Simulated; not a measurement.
# TaN (P-6m2): phonon calculation by linear response, by script

What are the phonon frequencies of TaN (P-6m2)? Aim: a phonon calculation by linear response, for TaN (P-6m2), run from a script.

Computed with an electronic-structure code through its Python package. Level of theory: DFT LDA, plane waves, PAW.

## 1. Starting point

It takes space group P-6m2 (No. 187, hexagonal). The conventional cell has a = 2.938 Å, b = 2.938 Å, c = 2.883 Å, α = 90.00°, β = 90.00°, γ = 120.00°. Ta (site symmetry -6m2) is surrounded by 6 N at 2.23 Å. N (site symmetry -6m2) is surrounded by 6 Ta at 2.23 Å.

No structure file is read: the coordinates are typed or built in the script.

## 2. The code

File run_dfpt.py:

```python
from dataclasses import dataclass
from pathlib import Path

import dft as az
from ase import Atoms
import numpy as np


@dataclass(frozen=True)
class Settings:
    xc: str = "LDA"
    smearing: str = "Marzari-Vanderbilt"
    mesh: tuple[int, ...] = (12, 12, 10)


cfg = Settings()

atoms = Atoms(
    ["Ta", "N"],
    scaled_positions=[
        (1 / 3, 2 / 3, 0.5),
        (0.0, 0.0, 0.0),
    ],
    cell=[
        (2.938, 0.0, 0.0),
        (-1.469, 2.54438, 0.0),
        (0.0, 0.0, 2.883),
    ],
    pbc=True,
)
system = az.Crystal.from_ase(atoms)

setup = (
    system.calculation()
    .functional(cfg.xc)
    .pseudopotentials("paw")
    .occupations(cfg.smearing, width=50 * az.meV)
    .kpoints(*cfg.mesh)
    .phonons("dfpt", points=[(0, 0, 0), (0.5, 0.5, 0.5), (0.5, 0, 0.5)])
)
outcome = setup.run(threads=1, pin="off", runs_dir="runs")
ph = outcome.phonons

for q in ph.qpoints:
    print("q =", np.round(q.q_frac, 3), "1/cm:", " ".join(f"{w:.1f}" for w in q.omega_inv_cm))
```

## 3. The input behind the calls

The package turns the script's settings into the engine's input:

```yaml
crystal:
  lattice:
    - [2.938, 0.0, 0.0]
    - [-1.469, 2.54438, 0.0]
    - [0.0, 0.0, 2.883]
  atoms:
    - { symbol: Ta, position: [0.3333333333333333, 0.6666666666666666, 0.5] }
    - { symbol: "N", position: [0.0, 0.0, 0.0] }
kpoints:
  mp_grid:
    grid: [12, 12, 10]
hamiltonian:
  xc: lda
  pseudopotentials:
    kind: paw
scf:
  occupations:
    method: cold
    width: 0.05
phonons:
  method: dfpt
  qpoints:
    - [0.0, 0.0, 0.0]
    - [0.5, 0.5, 0.5]
    - [0.5, 0.0, 0.5]
```

## 4. Running it

Run with:

```
> python run_dfpt.py
```

Log:

```text
DeckWarning: basis.ecutwfc = 420 eV, auto-derived from the records' recommended cutoffs: set by Ta (normal level)
RunWarning: eigensolver did not converge (k=7): 1 band(s) unlocked after 20 sweeps at ethr=1.00e-12 eV (lowest unlocked band 12, counted from 0; max residual 3.09e-6 eV among the unlocked bands, 3.09e-6 eV over every band); it also stands for any lines of this kind, at other spin channels or k-points, that are folded behind it: those get no warning and are in no list of notices (the docstring of [...]
q = [0. 0. 0.] 1/cm: -0.0 -0.0 0.0 514.6 514.6 527.3
q = [0.5 0.5 0.5] 1/cm: 192.7 228.5 239.5 534.0 571.6 578.8
q = [0.5 0.  0.5] 1/cm: 192.7 228.5 239.5 534.0 571.6 578.8
```

(Warnings from the package without file and line, shortened.)

Wall time 77 s (1 thread of Arm Neoverse V2, shared host); peak memory 0.69 GiB.

## 5. What the engine kept of the run

The report of the run holds:

| item | value |
| --- | --- |
| SCF cycles in all | 7 |
| k-points solved | 114 |
| plane waves | 405 |
| bands | 13 |
| valence electrons | 18 |
| free energy (eV) | -10059.25004 |
| Fermi level (eV) | 19.969 |
| lowest empty less highest filled level on the mesh, by band count (eV) | -0.493 |

## 6. The modes

Frequencies in cm⁻¹ (negative: imaginary):

| q | frequencies |
| --- | --- |
| 0.000 0.000 0.000 | 0 0 0 515 515 527 |
| 0.500 0.500 0.500 | 193 228 239 534 572 579 |
| 0.500 0.000 0.500 | 193 228 239 534 572 579 |

## 7. Summary of results

```
                       quantity                                value
                    free energy  -10059.2500 eV (-5029.6250 eV/atom)
                gap on the mesh                                 none
              highest frequency                             579 cm⁻¹
imaginary modes at these points                                 none
```

**Reading.** No mode at these points is imaginary. The highest lies at 579 cm⁻¹ (17.4 THz). The mesh shows no gap. Caveats:
- No spin polarisation was allowed.
- The cell isn't relaxed first, so the values belong to this volume.
- For a metal this k-point mesh is coarse: on a finer one energies can move by several to tens of meV an atom and pressures by half a GPa or more, differences at one mesh by less.
- Spin-orbit coupling, which matters for elements this heavy, is left out.
- The structure is taken as given; imaginary modes can come from an unrelaxed or unstable start. Phonons of metals also depend on mesh and smearing.
